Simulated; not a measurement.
# TePb (Fm-3m): scan of the energy under strain from a Python script

What does a strain cost in TePb (Fm-3m)? A script is to give a scan of the energy under strain; the system is TePb (Fm-3m).

All numbers are computed with an electronic-structure code, driven from Python. Level of theory: DFT PBE, plane waves, PAW.

## Step 1: The structure

The structure is cubic, space group Fm-3m (No. 225). The conventional cell has a = 6.462 Å, b = 6.462 Å, c = 6.462 Å, α = 90.00°, β = 90.00°, γ = 90.00°. Around Te (site symmetry m-3m) lie 6 Pb at 3.23 Å. Around Pb (site symmetry m-3m) lie 6 Te at 3.23 Å.

No structure file is read: the coordinates are typed or built in the script.

## Step 2: Script

Contents of strain_tepb.py:

```python
# -*- coding: utf-8 -*-
'''Energy of TePb under biaxial strain, ions carried with the cell.'''

import warnings

import dft as az
import matplotlib.pyplot as plt
import numpy as np

vectors0 = np.array([
    [0.0, 3.231, 3.231],
    [3.231, 0.0, 3.231],
    [3.231, 3.231, 0.0],
])
sites = [
    ('Te', (0.5, 0.5, 0.5)),
    ('Pb', (0.0, 0.0, 0.0)),
]


def on_lattice(cell):
    crystal = az.Crystal(lattice=az.Lattice.of(cell))
    for symbol, position in sites:
        crystal = crystal.atom(symbol, position)
    return crystal


def main():
    warnings.simplefilter('ignore', az.DeckWarning)

    # clamped ions: the fractional positions stay as typed
    values = np.linspace(-0.05, 0.05, 7)
    energies = []
    for d in values:
        strain = np.diag([d, d, 0])
        cell = vectors0 @ (np.eye(3) + strain)
        calc = (
            on_lattice(cell).calculation()
            .functional('PBE')
            .pseudopotentials('paw')
            .occupations('fermi_dirac', width=0.05)
            .basis(520)
            .kpoints(6, 6, 6)
        )
        summary = calc.run(threads=1, backend='cpu').report
        energies.append(summary['free_energy_ev'] / len(sites))
        print(f'd = {d:+.4f}  F = {energies[-1]:.5f} eV/atom')
    energies = np.array(energies)

    for value, e in zip(values, energies):
        print(f'strain {value:7.3f}   E - Emin = {1000 * (e - energies.min()):9.3f} meV/atom')
    plt.figure(figsize=(4.5, 3))
    plt.plot(values, 1000 * (energies - energies.min()), 'o-')
    plt.xlabel('strain')
    plt.ylabel('meV/atom')
    plt.tight_layout()
    plt.savefig('strain.png', dpi=100)
    curvature = 2 * np.polyfit(values, energies, 3)[1]
    volume = abs(np.linalg.det(vectors0)) / len(sites)
    print(f'd2E/dd2 over the volume: {curvature / volume * 160.21766:.1f} GPa')


if __name__ == '__main__':
    main()
```

## Step 3: The run

Started as:

```sh
python strain_tepb.py
```

Log:

```text
d = -0.0500  F = -9443.45206 eV/atom
d = -0.0333  F = -9443.51736 eV/atom
d = -0.0167  F = -9443.55988 eV/atom
d = +0.0000  F = -9443.58333 eV/atom
d = +0.0167  F = -9443.59093 eV/atom
d = +0.0333  F = -9443.58547 eV/atom
d = +0.0500  F = -9443.56929 eV/atom
strain  -0.050   E - Emin =   138.874 meV/atom
strain  -0.033   E - Emin =    73.569 meV/atom
strain  -0.017   E - Emin =    31.053 meV/atom
strain   0.000   E - Emin =     7.606 meV/atom
strain   0.017   E - Emin =     0.000 meV/atom
strain   0.033   E - Emin =     5.469 meV/atom
strain   0.050   E - Emin =    21.645 meV/atom
d2E/dd2 over the volume: 276.5 GPa
```

Run time: 14 s. Hardware: 1 thread of Arm Neoverse V2, shared host; peak memory 0.46 GiB.

## Step 4: The runs side by side

The 7 runs, in the order started:

| run | strain | energy from run 5 (meV/atom) | SCF cycles | CPU time (s) |
| --- | --- | --- | --- | --- |
| 1 | -0.050 | 138.87 | 6 | 2 |
| 2 | -0.033 | 73.57 | 7 | 1.9 |
| 3 | -0.017 | 31.05 | 6 | 1.9 |
| 4 | 0.000 | 7.61 | 6 | 1 |
| 5 | 0.017 | 0.00 | 6 | 1.9 |
| 6 | 0.033 | 5.47 | 6 | 1.9 |
| 7 | 0.050 | 21.65 | 6 | 1.9 |

Energies are free energies F = E - TS of the smeared occupations. 

## Step 5: Results

```
                  quantity            value
curvature under the strain        276.5 GPa
             runs compared                7
           range of energy  138.87 meV/atom
      lowest point, strain            0.017
```

**Reading.** Against the unstrained cell the energy per atom changes by +131.27 meV at one end of the scan and +14.04 meV at the other, and its second derivative over the volume is 276.5 GPa. Caveats:
- The curvature belongs to this strain pattern and to the cell's stress; it equals a single elastic constant only for simple patterns.
- Spin-orbit coupling, which matters for elements this heavy, is left out.
- The ions keep their fractional positions (clamped ions).
